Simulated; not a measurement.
# Si: a trial structure relaxed

The task: take a trial cell of Si to zero force and stress, then test the end with a random kick.

Computed with an electronic-structure code (DFT PBE, scalar-relativistic, plane waves, PAW, unless a step's input says otherwise).

1 further run of the same task is left out (it didn't finish).

## 1. The system as given

Symmetry: Cmmm, No. 65, orthorhombic system. The conventional cell has a = 6.856 Å, b = 16.098 Å, c = 2.324 Å, α = 90.00°, β = 90.00°, γ = 90.00°. Si (site symmetry m) has 5 Si at 2.24 to 2.32 Å as nearest neighbours.

As a file:

```
Si
1.0
     3.42778   -8.04876    0.00000
     3.42778    8.04876    0.00000
     0.00000    0.00000    2.32361
Si
8
Direct
  0.23895 0.09741 0.50000
  0.76105 0.90259 0.50000
  0.09741 0.23895 0.50000
  0.90259 0.76105 0.50000
  0.52601 0.14577 0.50000
  0.47399 0.85423 0.50000
  0.14577 0.52601 0.50000
  0.85423 0.47399 0.50000
```

The cell is invented: 5-connected net of one element (Cmmm, No. 65). The dimensions are guesses.

## 2. Probe: one point on a coarse mesh

input.yaml

```yaml
crystal:
  lattice:
    - [3.42778126, -8.04876156, 0.0]
    - [3.42778126, 8.04876156, 0.0]
    - [0.0, 0.0, 2.32361038]
  atoms:
    - { symbol: Si, position: [0.2389486, 0.09740625, 0.5] }
    - { symbol: Si, position: [0.7610514, 0.90259375, 0.5] }
    - { symbol: Si, position: [0.09740625, 0.2389486, 0.5] }
    - { symbol: Si, position: [0.90259375, 0.7610514, 0.5] }
    - { symbol: Si, position: [0.52601245, 0.14577369, 0.5] }
    - { symbol: Si, position: [0.47398755, 0.85422631, 0.5] }
    - { symbol: Si, position: [0.14577369, 0.52601245, 0.5] }
    - { symbol: Si, position: [0.85422631, 0.47398755, 0.5] }
basis:
  ecutwfc: 420
kpoints:
  mp_grid: { grid: [4, 4, 8] }
hamiltonian:
  xc: pbe
scf:
  occupations: { method: gaussian, width: 0.1 }
  lower_state_search: "off"
output:
  forces: true
  stress: true
  eigenvalues: true
```

Command:

```
$ dft run input.yaml --threads 1 --pin off --max-ram 2560MiB --backend cpu --events-out ev --progress --plain --runs-dir out
```

Standard output, cut to the lines that bear on the results:

```text
[...]
SCF converged after 7 iterations
Free energy (F): -5079.875508 eV
[...]
E sigma→0 (E₀):  -5079.861411 eV
Entropy (-TS):   -0.028195 eV (-3.524 meV/atom)
Fermi energy:    8.772754 eV
[...]
--- Forces (eV/Å), atoms counted from 1 ---
  atom   1  Si     0.17985415     0.01111758     0.00000000
  atom   2  Si    -0.17985415    -0.01111758     0.00000000
  atom   3  Si     0.17985415    -0.01111758     0.00000000
  atom   4  Si    -0.17985415     0.01111758     0.00000000
  atom   5  Si     0.06153495    -0.11597376     0.00000000
  atom   6  Si    -0.06153495     0.11597376     0.00000000
  atom   7  Si     0.06153495     0.11597376     0.00000000
  atom   8  Si    -0.06153495    -0.11597376     0.00000000
[...]
--- Stress (GPa, compression-positive) ---
       22.669372       0.000000       0.000000
        0.000000      32.240215       0.000000
        0.000000       0.000000      38.208615
  P = ⅓ Tr σ = 31.0394 GPa (310.394 kbar)
--- Band table (eV; the first three rows and the last of 35) ---
  k-point 0: bands = ["-5.5030", "-3.8560", "-3.4966", "-2.9097", "-2.5049", "-1.0983", "1.4465", "1.5555", "2.0390", "2.8945", "3.6927", "4.5611", "6.5448", "7.7927", "8.6153", "9.0832", "9.7591", "9.7835", "11.0868", "11.8517", "12.1229", "13.3608", "14.4528", "15.0168"]
[...]
```

Run time: 9 s. Hardware: 1 thread of Arm Neoverse V1, shared host; peak memory 0.38 GiB.

The probe gives pressure 31.0 GPa, largest force 0.18 eV/Å, gap on this mesh none (metal). A cheap, loose relaxation comes first.

## 3. Coarse relaxation

Edit input.yaml of step 2 so:

```diff
@@ -27 +27,6 @@
   eigenvalues: true
+relax:
+  adjacent_minimum: "off"
+  f_tol: 0.04
+  max_steps: 70
+  cell: { stress_tol: 0.4 }
```

Command:

```
$ dft run input.yaml --threads 1 --pin off --max-ram 2560MiB --backend cpu --events-out ev --progress --plain --runs-dir out
```

Standard output:

```text
Warning: RAYON_NUM_THREADS=1 ignored (pool sized by the plan → 1); use --threads N
Engine: dft, aarch64-unknown-linux-gnu
Pseudopotentials: kind: paw
Pseudopotential: Si, paw, valence charge 4, recommended cutoff 420 eV (normal), Si.paw
Functional definition: PBE
  parameter kappa = 0.804
  parameter beta = 0.06672455060314922
  exchange = pbe_x(kappa = kappa, mu = beta*pi^2/3)
  correlation = pbe_c(beta = beta)
Crystal: 8 atoms, lattice volume = 128.214 Å³
Basis set: ecut = 420 eV, 2487 PW (Γ), exchange–correlation on 120×120×32 points (8 copies of the dense FFT grid, shifted against one another)
Bands: 24, of which v1, the nominal top of the filled ones, is band 16 counted from 1 (15 counted from 0)
Symmetry: 8 space group operations
Space group: Cmmm (ITA 65), of the structure as read, at distance tolerance 5.0e-5 Å
k-points: 35 of 128
Non-local potential: Si, projectors of the file, l = 0: 2, l = 1: 2, l = 2: 2
PAW form: soft (Blöchl's): semilocal exchange-correlation on the pseudo side does not see the compensation charge
PAW one-centre angular grid: Si, 110 points (default); XC on 64 Gauss nodes
Initial density: superposition of atomic densities (neutral atoms: chi_scale 0, normalization atom), corrected by the library's trained network
Initial wavefunctions: pseudopotential atomic-orbital guess
Functional: x = pbe(κ = 0.804, μ = 0.2195149727645171), c = pbe(β = 0.06672455060314922)
SCF iter   1: F=—  HF=-5079.882153 eV  |F-HF|=—  |Δ(HF+E_count)|=         —  Δρ=5.01e-3  dr2=3.88e-2  ethr=1.77e-3  ⟨swp⟩=9.5  Hψ=5448  notcnv=0
preconditioner: auto → Kerker (q_TF=auto, 2.165 Å⁻¹)  [metal: Δε(μ)=0.009 eV  Ē_g=8.307 eV  σ=0.100 eV  W_gap=0.05  n_scr=22 (ndim 8)  ℏωp=18.6 eV  f_vac=0.006  D(μ)=5.60/eV (n_scr^D=34)]
SCF iter   2: F=—  HF=-5079.877187 eV  |F-HF|=—  |Δ(HF+E_count)|=   4.97e-3  Δρ=2.75e-3  dr2=1.15e-2  ethr=1.21e-4  ⟨swp⟩=1.3  Hψ=1204  notcnv=0
SCF iter   3: F=—  HF=-5079.875452 eV  |F-HF|=—  |Δ(HF+E_count)|=   1.74e-3  Δρ=3.01e-4  dr2=2.16e-4  ethr=3.60e-5  ⟨swp⟩=2.7  Hψ=1347  notcnv=0
SCF iter   4: F=—  HF=-5079.875487 eV  |F-HF|=—  |Δ(HF+E_count)|=   3.57e-5  Δρ=1.07e-4  dr2=2.40e-5  ethr=6.75e-7  ⟨swp⟩=2.4  Hψ=1215  notcnv=0
SCF iter   5: F=—  HF=-5079.875507 eV  |F-HF|=—  |Δ(HF+E_count)|=   1.98e-5  Δρ=3.15e-5  dr2=3.07e-6  ethr=7.49e-8  ⟨swp⟩=2.6  Hψ=1345  notcnv=0
SCF iter   6: F=—  HF=-5079.875508 eV  |F-HF|=—  |Δ(HF+E_count)|=   1.02e-6  Δρ=1.13e-5  dr2=3.70e-7  ethr=9.60e-9  ⟨swp⟩=2.3  Hψ=1209  notcnv=0
SCF iter   7: F=-5079.875508 eV  HF=-5079.875508 eV  |F-HF|=9.81e-9  |Δ(HF+E_count)|=   1.14e-7  Δρ=2.09e-6  dr2=2.31e-8  ethr=3.13e-10  ⟨swp⟩=11.5  Hψ=4431  notcnv=0
SCF 1 converged in 7 iterations: F = -5079.875508 eV  dr2 = 2.31e-8
relax step   1: F+E_penalty+E_count = -5079.87550821 eV  Δ(F+E_penalty+E_count) = +0.000e0 eV  max|allowed force component| = 1.799e-1 eV/Å  Δτ_max = 0.0000 Å  P = +31.039 GPa  Ω = 128.214 Å³  (7 SCF iters, dr2 threshold 1.00e-7 eV, accepted)
Crystal: 8 atoms, lattice volume = 145.351 Å³
Basis set: ecut = 420 eV, 2811 PW (Γ), exchange–correlation on 120×120×32 points (8 copies of the dense FFT grid, shifted against one another)
Initial density: handed on by an earlier stage of this run
Initial wavefunctions: those handed on with the density
iter 1 solved again at ethr=4.97e-4 eV; its pass at ethr=3.10e-3 eV (dr2=1.59e-1 eV) is discarded
SCF iter   1: F=—  HF=-5082.194121 eV  |F-HF|=—  |Δ(HF+E_count)|=         —  Δρ=6.42e-3  dr2=1.60e-1  ethr=4.97e-4  ⟨swp⟩=1.1  Hψ=5444  notcnv=0
preconditioner: auto → LDOS  [metal: Δε(μ)=0.037 eV  Ē_g=7.817 eV  σ=0.100 eV  W_gap=0.21  n_scr=22 (ndim 8)  ℏωp=17.4 eV  f_vac=0.019  D(μ)=5.47/eV (n_scr^D=30)  β→1.0]
SCF iter   2: F=—  HF=-5082.144701 eV  |F-HF|=—  |Δ(HF+E_count)|=   4.94e-2  Δρ=2.46e-3  dr2=1.38e-2  ethr=4.97e-4  ⟨swp⟩=2.4  Hψ=1483  notcnv=0
SCF iter   3: F=—  HF=-5082.148297 eV  |F-HF|=—  |Δ(HF+E_count)|=   3.60e-3  Δρ=9.34e-4  dr2=3.99e-3  ethr=4.31e-5  ⟨swp⟩=2.2  Hψ=1368  notcnv=0
SCF iter   4: F=—  HF=-5082.147723 eV  |F-HF|=—  |Δ(HF+E_count)|=   5.74e-4  Δρ=2.64e-4  dr2=2.17e-4  ethr=1.25e-5  ⟨swp⟩=2.1  Hψ=1201  notcnv=0
SCF iter   5: F=—  HF=-5082.148094 eV  |F-HF|=—  |Δ(HF+E_count)|=   3.71e-4  Δρ=6.58e-5  dr2=1.07e-5  ethr=6.79e-7  ⟨swp⟩=2.1  Hψ=1333  notcnv=0
SCF iter   6: F=—  HF=-5082.148096 eV  |F-HF|=—  |Δ(HF+E_count)|=   1.84e-6  Δρ=2.19e-5  dr2=1.88e-6  ethr=3.34e-8  ⟨swp⟩=2.2  Hψ=1353  notcnv=0
SCF iter   7: F=-5082.148096 eV  HF=-5082.148096 eV  |F-HF|=1.39e-7  |Δ(HF+E_count)|=   2.66e-7  Δρ=6.86e-6  dr2=2.42e-7  ethr=2.50e-9  ⟨swp⟩=7.4  Hψ=3943  notcnv=0
the search or the solves at the SCF's close seem to have found levels that the self-consistency loop had missed (the run counts 1). By its estimate they hold under 1e-12 electrons; where the run keeps them, the occupations were computed again with them
SCF 2 converged in 7 iterations: F = -5082.148096 eV  dr2 = 2.42e-7
relax step   2: F+E_penalty+E_count = -5082.14809574 eV  Δ(F+E_penalty+E_count) = -2.273e0 eV  max|allowed force component| = 7.139e-2 eV/Å  Δτ_max = 0.0110 Å  P = +11.410 GPa  Ω = 145.351 Å³  energy of the carried Pulay correction = -3.261e-3 eV  (7 SCF iters, dr2 threshold 8.00e-7 eV, accepted)
Crystal: 8 atoms, lattice volume = 157.250 Å³
Basis set: ecut = 420 eV, 3095 PW (Γ), exchange–correlation on 120×120×32 points (8 copies of the dense FFT grid, shifted against one another)
iter 1 solved again at ethr=3.55e-4 eV; its pass at ethr=3.10e-3 eV (dr2=1.13e-1 eV) is discarded
SCF iter   1: F=—  HF=-5082.785163 eV  |F-HF|=—  |Δ(HF+E_count)|=         —  Δρ=4.76e-3  dr2=1.16e-1  ethr=3.55e-4  ⟨swp⟩=1.1  Hψ=5392  notcnv=0
preconditioner: auto → LDOS  [metal: Δε(μ)=0.024 eV  Ē_g=7.532 eV  σ=0.100 eV  W_gap=0.14  n_scr=22 (ndim 8)  ℏωp=16.8 eV  f_vac=0.015  D(μ)=4.93/eV (n_scr^D=28)  β→1.0]
SCF iter   2: F=—  HF=-5082.761314 eV  |F-HF|=—  |Δ(HF+E_count)|=   2.38e-2  Δρ=1.58e-3  dr2=4.74e-3  ethr=3.55e-4  ⟨swp⟩=2.5  Hψ=1218  notcnv=0
SCF iter   3: F=—  HF=-5082.762784 eV  |F-HF|=—  |Δ(HF+E_count)|=   1.47e-3  Δρ=5.38e-4  dr2=1.29e-3  ethr=1.48e-5  ⟨swp⟩=2.2  Hψ=1313  notcnv=0
SCF iter   4: F=—  HF=-5082.762588 eV  |F-HF|=—  |Δ(HF+E_count)|=   1.96e-4  Δρ=1.50e-4  dr2=6.04e-5  ethr=4.02e-6  ⟨swp⟩=2.4  Hψ=1307  notcnv=0
SCF iter   5: F=—  HF=-5082.763070 eV  |F-HF|=—  |Δ(HF+E_count)|=   4.81e-4  Δρ=3.10e-5  dr2=2.52e-6  ethr=1.89e-7  ⟨swp⟩=2.4  Hψ=1377  notcnv=0
SCF iter   6: F=-5082.763070 eV  HF=-5082.763071 eV  |F-HF|=2.30e-7  |Δ(HF+E_count)|=   8.78e-7  Δρ=9.78e-6  dr2=3.85e-7  ethr=2.50e-9  ⟨swp⟩=7.9  Hψ=4327  notcnv=0
the search or the solves at the SCF's close seem to have found levels that the self-consistency loop had missed (the run counts 1). By its estimate they hold under 1e-12 electrons; where the run keeps them, the occupations were computed again with them
SCF 3 converged in 6 iterations: F = -5082.763070 eV  dr2 = 3.85e-7
relax step   3: F+E_penalty+E_count = -5082.76307035 eV  Δ(F+E_penalty+E_count) = -6.150e-1 eV  max|allowed force component| = 1.123e-1 eV/Å  Δτ_max = 0.0267 Å  P = +2.569 GPa  Ω = 157.250 Å³  energy of the carried Pulay correction = -5.296e-3 eV  (6 SCF iters, dr2 threshold 8.00e-7 eV, accepted)
[... 12 lines left out ...]
relax step   4: F+E_penalty+E_count = -5082.89874838 eV  Δ(F+E_penalty+E_count) = -1.357e-1 eV  max|allowed force component| = 7.418e-2 eV/Å  Δτ_max = 0.0135 Å  P = -0.258 GPa  Ω = 162.147 Å³  energy of the carried Pulay correction = -6.086e-3 eV  (6 SCF iters, dr2 threshold 8.00e-7 eV, accepted)
[... 9 lines left out ...]
relax step   5: F+E_penalty+E_count = -5082.90256750 eV  Δ(F+E_penalty+E_count) = -3.819e-3 eV  max|allowed force component| = 3.983e-2 eV/Å  Δτ_max = 0.0075 Å  P = -0.197 GPa  Ω = 161.696 Å³  energy of the carried Pulay correction = -6.014e-3 eV  (4 SCF iters, dr2 threshold 6.77e-7 eV, accepted)
[... 12 lines left out ...]
relax step   6: F+E_penalty+E_count = -5082.88515215 eV  Δ(F+E_penalty+E_count) = +1.742e-2 eV  max|allowed force component| = 2.404e-1 eV/Å  Δτ_max = 0.0605 Å  P = +0.197 GPa  Ω = 157.837 Å³  energy of the carried Pulay correction = -5.392e-3 eV  (6 SCF iters, dr2 threshold 5.43e-7 eV, rejected (line search))
[... 14 lines left out ...]
relax step   7: F+E_penalty+E_count = -5082.90870598 eV  Δ(F+E_penalty+E_count) = -6.138e-3 eV  max|allowed force component| = 2.250e-2 eV/Å  Δτ_max = 0.0156 Å  P = -0.056 GPa  Ω = 160.528 Å³  energy of the carried Pulay correction = -5.828e-3 eV  (8 SCF iters, accepted)
[... 13 lines left out ...]
relax step   8: F+E_penalty+E_count = -5082.90632857 eV  Δ(F+E_penalty+E_count) = +2.377e-3 eV  max|allowed force component| = 6.098e-2 eV/Å  Δτ_max = 0.0268 Å  P = +0.069 GPa  Ω = 158.787 Å³  energy of the carried Pulay correction = -5.547e-3 eV  (7 SCF iters, rejected (line search))
[... 12 lines left out ...]
relax step   9: F+E_penalty+E_count = -5082.91030681 eV  Δ(F+E_penalty+E_count) = -1.601e-3 eV  max|allowed force component| = 1.202e-2 eV/Å  Δτ_max = 0.0111 Å  P = -0.004 GPa  Ω = 159.856 Å³  energy of the carried Pulay correction = -5.720e-3 eV  (6 SCF iters, accepted)
Basis set: ecut = 420 eV, 3135 PW (Γ), exchange–correlation on 128×128×36 points (8 copies of the dense FFT grid, shifted against one another)
Initial wavefunctions: pseudopotential atomic-orbital guess (no wavefunctions were taken with the density)
iter 1 solved again at ethr=3.07e-7 eV; its pass at ethr=3.10e-3 eV (dr2=9.81e-5 eV) is discarded
SCF iter   1: F=—  HF=-5082.935941 eV  |F-HF|=—  |Δ(HF+E_count)|=         —  Δρ=2.91e-4  dr2=1.27e-5  ethr=3.07e-7  ⟨swp⟩=3.2  Hψ=7428  notcnv=0
preconditioner: auto → Kerker (q_TF=auto, 2.087 Å⁻¹)  [metal: Δε(μ)=0.060 eV  Ē_g=7.477 eV  σ=0.100 eV  W_gap=0.33  n_scr=22 (ndim 8)  ℏωp=16.6 eV  f_vac=0.004  D(μ)=2.48/eV (n_scr^D=12)]
SCF iter   2: F=—  HF=-5082.936062 eV  |F-HF|=—  |Δ(HF+E_count)|=   1.21e-4  Δρ=1.55e-4  dr2=3.82e-6  ethr=3.97e-8  ⟨swp⟩=2.3  Hψ=1378  notcnv=0
SCF iter   3: F=—  HF=-5082.936121 eV  |F-HF|=—  |Δ(HF+E_count)|=   5.87e-5  Δρ=3.97e-6  dr2=2.63e-8  ethr=1.20e-8  ⟨swp⟩=2.0  Hψ=1408  notcnv=0
SCF iter   4: F=-5082.936121 eV  HF=-5082.936121 eV  |F-HF|=1.98e-10  |Δ(HF+E_count)|=   4.85e-9  Δρ=8.54e-7  dr2=3.75e-9  ethr=1.60e-11  ⟨swp⟩=8.5  Hψ=3946  notcnv=0
SCF 10 converged in 4 iterations: F = -5082.936121 eV  dr2 = 3.75e-9
relax step  10: F+E_penalty+E_count = -5082.93612057 eV  Δ(F+E_penalty+E_count) = -2.581e-2 eV  max|allowed force component| = 1.110e-2 eV/Å  Δτ_max = 0.0000 Å  P = +0.158 GPa  Ω = 159.856 Å³  stress off target by 2.82e-1 GPa  SCF on the basis re-selected at this cell (its energy is not comparable with the rows above)  (4 SCF iters)
basis re-selected at this cell: Δ(F+E_penalty+E_count) = -2.581e-2 eV, ΔP = +0.162 GPa vs the last step (what re-selecting the basis moved, of the pressure what is left beyond the Pulay correction that the steps carried, after the strain that the cell walked since its last selection, with what the two solves' SCF thresholds leave and, on support functions, any second-order correction that the steps lacked; it is no measure of the basis error at this ecutwfc). The dense FFT grid was sized anew with the basis: this SCF ran on 64×64×18 points, the steps before it on 60×60×16, so part of this shift can come from that change (see relax.cell in the input reference). This SCF's stress stands 2.82e-1 GPa from its target on what of the cell is left free (relax.cell.stress_tol is 4.00e-1 GPa) and its largest allowed force component is 1.11e-2 eV/Å (relax.f_tol is 4.00e-2 eV/Å): within both
SCF converged after 4 iterations
Free energy (F): -5082.936121 eV
Harris-Foulkes:  -5082.936121 eV  (|F-HF|=1.98e-10)
Internal energy: -5082.923706 eV  (E = F + TS)
E sigma→0 (E₀):  -5082.929913 eV
Entropy (-TS):   -0.012414 eV (-1.552 meV/atom)
Fermi energy:    6.241256 eV
--- Per-component energies (eV) ---
  E_band       = 40.401330
  E_kinetic    = 318.659152
  E_local      = -257.642714  (includes V_loc(G=0)·N_el)
  E_nonlocal   = 206.625815
  E_hartree    = 81.458885
  E_xc         = -440.636327
  E_vxc        = -372.614426  (∫ρ·V_xc dr)
  E_paw        = -4099.827863  (= ΣΔE_a)
  E_vpaw       = -17.543358  (= ΣTr[D̂ρ^β])
  E_aug_tail   = 0.000054  (compensation charges beyond the density's cutoff)
  E_ewald      = -891.560707
  E_smearing   = -0.012414  (= −TS)
  E_closure    = -0.000000  (closes the sum)
  Σ components = -5082.936121   (vs F -5082.936121, Δ=0.00e0)
--- Forces (eV/Å), atoms counted from 1 ---
  atom   1  Si     0.00553082    -0.01110192     0.00000000
  atom   2  Si    -0.00553082     0.01110192     0.00000000
  atom   3  Si     0.00553082     0.01110192     0.00000000
  atom   4  Si    -0.00553082    -0.01110192     0.00000000
  atom   5  Si     0.00106602     0.00844795     0.00000000
  atom   6  Si    -0.00106602    -0.00844795     0.00000000
  atom   7  Si     0.00106602    -0.00844795     0.00000000
  atom   8  Si    -0.00106602     0.00844795     0.00000000
  max |Σ_I F_I| component: 1.04e-17 eV/Å
--- Stress (GPa, compression-positive) ---
        0.033517       0.000000       0.000000
        0.000000       0.282021       0.000000
        0.000000       0.000000       0.157405
  P = ⅓ Tr σ = 0.1576 GPa (1.576 kbar)
--- Band table (eV; the first three rows and the last of 35) ---
  k-point 0: bands = ["-6.0661", "-4.6877", "-4.3856", "-3.4754", "-3.1533", "-2.0366", "0.1085", "0.2536", "0.8419", "1.6754", "2.4093", "3.2588", "4.4009", "6.3698", "6.5915", "7.7131", "8.2481", "8.5630", "9.4942", "10.0676", "10.1885", "10.6702", "11.5542", "12.6558"]
  k-point 1: bands = ["-5.7566", "-4.3815", "-4.0773", "-3.1670", "-2.8441", "-1.7327", "0.4082", "0.5528", "1.1199", "1.9535", "2.6883", "3.5290", "4.6866", "6.6111", "6.8276", "7.8854", "8.5204", "8.7926", "9.0708", "9.6687", "9.7721", "10.1062", "10.4086", "10.9473"]
  k-point 2: bands = ["-4.8425", "-3.4776", "-3.1655", "-2.2540", "-1.9283", "-0.8351", "1.2927", "1.4353", "1.9228", "2.7598", "3.4949", "4.2929", "5.3962", "5.4867", "6.4827", "6.7609", "7.1849", "7.3738", "7.5405", "7.8280", "9.1513", "9.1832", "9.3425", "9.6941"]
  k-point 34: bands = ["-1.8993", "-1.6911", "0.2176", "0.5612", "0.7649", "0.7931", "1.2886", "1.8287", "2.1302", "2.3728", "3.0392", "3.4649", "3.7888", "3.9167", "4.1067", "4.4934", "5.4466", "5.7120", "6.5792", "7.3621", "8.4528", "8.7961", "9.1547", "9.5660"]
--- Relaxed structure (9 steps of the walk, 7 accepted, 1 SCFs on fresh bases) ---
  F+E_penalty+E_count = -5082.93612057 eV   max|allowed force component| = 1.110e-2 eV/Å   (the final SCF, on the basis selected at the relaxed cell)
  cell:  # Å, volume = 159.8563 Å³
    - [3.382758022347006, -8.914579926875614, 0.0]
    - [3.382758022347006, 8.914579926875614, 0.0]
    - [0.0, 0.0, 2.6505010848702173]
  atoms:
    - { symbol: Si, position: [0.24123037127818386, 0.10649946015639428, 0.5] }
    - { symbol: Si, position: [0.7587696287218163, 0.8935005398436059, 0.5] }
    - { symbol: Si, position: [0.10649946015639426, 0.24123037127818386, 0.5] }
    - { symbol: Si, position: [0.8935005398436059, 0.7587696287218163, 0.5] }
    - { symbol: Si, position: [0.5144861865596382, 0.13639164141508248, 0.5] }
    - { symbol: Si, position: [0.48551381344036204, 0.8636083585849179, 0.5] }
    - { symbol: Si, position: [0.13639164141508248, 0.5144861865596382, 0.5] }
    - { symbol: Si, position: [0.8636083585849179, 0.48551381344036204, 0.5] }
```

It took 86 s on 1 thread of Arm Neoverse V1, shared host; peak memory 0.43 GiB.

Step by step:

```csv
step,E - E(step 1) (eV/cell),largest force component (eV/Å),pressure (GPa),volume (Å³)
1,0.0000,0.1799,31.04,128.21
2,-2.2726,0.0714,11.41,145.35
3,-2.8876,0.1123,2.57,157.25
4,-3.0232,0.0742,-0.26,162.15
5,-3.0271,0.0398,-0.20,161.70
6,-3.0096,0.2404,0.20,157.84
7,-3.0332,0.0225,-0.06,160.53
8,-3.0308,0.0610,0.07,158.79
9,-3.0348,0.0120,0.00,159.86
10,-3.0606,0.0111,0.16,159.86
```

Step 1 is the start. Step 10 repeats the geometry before it on a plane-wave basis chosen anew for that cell, so its energy need not be comparable with the rows above. Steps 6, 8 were tried and not accepted.

Lengths and angles in the start's conventional setting:

|  | before | after | change |
| --- | --- | --- | --- |
| a (Å) | 6.856 | 6.766 | -1.3 % |
| b (Å) | 16.098 | 17.829 | +10.8 % |
| c (Å) | 2.324 | 2.651 | +14.1 % |
| volume (Å³/atom) | 16.03 | 19.98 | +24.7 % |
| shortest distance (Å) | 2.239 | 2.353 | +5.1 % |
| space group (0.01 Å) | Cmmm | Cmmm | same |

The run keeps the 8 symmetry operations of the start, so it could not have lowered the symmetry.

(Part 1 of 4 ends here.)
